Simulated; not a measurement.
# ZrCH₃ (doublet): inputs that go wrong

3 inputs are run for ZrCH₃ (doublet) as typed; the log has to tell whether the result can be used and what must change.

Computed with an electronic-structure code, Gaussian basis. Level: the settings change from run to run.

14 further runs of the same task are left out: 5 that didn't finish, 9 set aside as unsound or not needed.

## Step 1: What is computed

The geometry is a PBE0/def2-TZVP stationary point (not a proven minimum). No spin-orbit coupling is included. Elements past krypton take def2 core potentials.

5 atoms, charge 0, spin multiplicity 2.

Atoms are counted from 1 here; the program's logs count them from 0.

Bond lengths: Zr1–C2 2.159 Å, C2–H3 1.100 Å, C2–H4 1.098 Å, C2–H5 1.098 Å. Angles: Zr1–C2–H3 106.5°, Zr1–C2–H4 111.6°, Zr1–C2–H5 111.6°, H3–C2–H4 109.0°, H3–C2–H5 109.0°, H4–C2–H5 109.0°.

## Step 2: Input 1

The input, in.yaml:

```yaml
crystal:
  periodic: [false, false, false]
  atoms:
    - {symbol: Zr, position_ang: [0.000000, 0.000213, 0.316076]}
    - {symbol: C, position_ang: [0.000000, 0.003183, -1.842652]}
    - {symbol: H, position_ang: [-0.000116, -1.051188, -2.157485]}
    - {symbol: H, position_ang: [0.893681, 0.496882, -2.245935]}
    - {symbol: H, position_ang: [-0.893571, 0.497079, -2.245935]}
basis:
  gaussian: {orbitals: def2-SVP}
correlation: {method: sc_nevpt2, electrons: outside_noble_gas, active_space: {window: {electrons: 3, orbitals: 3}}}
magnetization: {spin_polarized: true, initial_magnetization: 1}
```

Command:

```sh
$ dft run in.yaml --threads 1 --pin off --events-out ev --progress --plain --max-ram 2393MiB
```

Log:

```text
Error: invalid value for `correlation.active_space`: it starts from restricted Hartree–Fock orbitals; set hamiltonian.xc: hf without magnetization.spin_polarized
```

Run time: 0.03 s. Hardware: 1 thread of Arm Neoverse V2, shared host.

Diagnosis: The run was refused. An active space is asked on unrestricted orbitals. Cure: drop spin_polarized: true.

## Step 3: Input 2

The input, in.yaml:

```yaml
crystal:
  periodic: [false, false, false]
  atoms:
    - {symbol: Zr, position_ang: [0.000000, 0.000213, 0.316076]}
    - {symbol: C, position_ang: [0.000000, 0.003183, -1.842652]}
    - {symbol: H, position_ang: [-0.000116, -1.051188, -2.157485]}
    - {symbol: H, position_ang: [0.893681, 0.496882, -2.245935]}
    - {symbol: H, position_ang: [-0.893571, 0.497079, -2.245935]}
basis:
  gaussian: {orbitals: def2-SVP}
magnetization: {spin_polarized: false, initial_magnetization: 1}
correlation: {method: sc_nevpt2, electrons: outside_noble_gas, active_space: {window: {electrons: 40, orbitals: 30}}}
accuracy: high
```

The command is unchanged.

Log:

```text
Functional definition: HF
  name "HF"
  cite "Fock, Z. Phys. 61, 126 (1930) doi:10.1007/BF01340294"
  parent pbe
  exchange = exact_x
  correlation = 0
1375 factors; integrals over basis functions are off by at most 2.9e-9 eV
mean field evaluation 1: about -2336.2839 eV, gradient 3.1e1 eV
mean field evaluation 2: about -2336.3332 eV, gradient 3.1e1 eV
mean field evaluation 4: about -2339.8920 eV, gradient 2.7e0 eV
mean field evaluation 8: about -2340.0155 eV, gradient 6.9e-1 eV
mean field evaluation 16: about -2340.1434 eV, gradient 3.0e-1 eV
mean field evaluation 32: about -2340.1431 eV, gradient 1.3e0 eV
mean field evaluation 64: about -2340.0857 eV, gradient 8.2e-1 eV
mean field evaluation 96: about -2340.1600 eV, gradient 8.3e-2 eV
mean field evaluation 128: about -2340.1624 eV, gradient 4.7e-3 eV
mean field evaluation 160: about -2340.1532 eV, gradient 1.0e0 eV
mean field evaluation 192: about -2340.1599 eV, gradient 3.3e-6 eV
mean field evaluation 224: about -2338.7258 eV, gradient 2.5e0 eV
mean field evaluation 256: about -2340.1139 eV, gradient 3.9e-1 eV
mean field evaluation 288: about -2340.1619 eV, gradient 8.7e-7 eV
mean field -2340.16185108 eV, -85.9993618087 hartree, gradient 4.3e-8 eV, S^2 0.750000; 17 other end points of the search recorded, 0 dependent functions left out
reference -2340.16185108 eV, -85.9993618087 hartree; 11, 10 occupied and 49, 50 virtual orbitals, 1375 factors
Error: 40 electrons in 30 orbitals form no window around the highest filled level of the reference
```

Wall time 6.5 s (1 thread of Arm Neoverse V2, shared host).

**Diagnosis.** The run stopped with an error. The active window can't be built from these electrons and orbitals. Fix: choose counts that fit the spin, the electrons and the basis.

## Step 4: Input 3

The input, in.yaml:

```yaml
crystal:
  periodic: [false, false, false]
  atoms:
    - {symbol: Zr, position_ang: [0.000000, 0.000213, 0.316076]}
    - {symbol: C, position_ang: [0.000000, 0.003183, -1.842652]}
    - {symbol: H, position_ang: [-0.000116, -1.051188, -2.157485]}
    - {symbol: H, position_ang: [0.893681, 0.496882, -2.245935]}
    - {symbol: H, position_ang: [-0.893571, 0.497079, -2.245935]}
basis:
  gaussian: {orbitals: def2-SVP}
magnetization: {spin_polarized: false, initial_magnetization: 1}
correlation: {method: CCSDT(Q), electrons: outside_noble_gas}
scf: {lower_state_search: off}
output: {forces: true}
```

Same command.

Log:

```text
Error: YAML parse error: error: line 12 column 23: unknown variant `CCSDT(Q)`, expected one of mp2, rpa, ccsd, ccsd_t, bccd, bccd_t, ccsdt, ccsdt_q, ccsdt_q_b, ccsdtq, fci, sc_nevpt2, fic_nevpt4_sd, fic_mrcisd_q, fic_mrcisd_q_relaxed
  --> <input>:12:23
   |
10 |   gaussian: {orbitals: def2-SVP}
11 | magnetization: {spin_polarized: false, initial_magnetization: 1}
12 | correlation: {method: CCSDT(Q), electrons: outside_noble_gas}
   |                       ^ unknown variant `CCSDT(Q)`, expected one of mp2, rpa, ccsd, ccsd_t, bccd, bccd_t, ccsdt, ccsdt_q, ccsdt_q_b, ccsdtq, fci, sc_nevpt2, fic_nevpt4_sd, fic_mrcisd_q, fic_mrcisd_q_relaxed
13 | scf: {lower_state_search: off}
14 | output: {forces: true}
   |
```

Wall time 0.03 s (1 thread of Arm Neoverse V2, shared host).

What is wrong: The run was refused. The method's name isn't one that the program knows. Cure: name one from the list in the message.

## Step 5: Summary

```tsv
input	level	ended	cause	time
1	NEVPT2(3,3)/def2-SVP	refused	an active space is asked on unrestricted orbitals	0.03 s
2	NEVPT2(40,30)/def2-SVP	stopped by an error	the active window can't be built from these electrons and orbitals	6.5 s
3	'CCSDT(Q)'/def2-SVP	refused	the method's name isn't one that the program knows	0.03 s
```

2 refused, 1 stopped by an error.
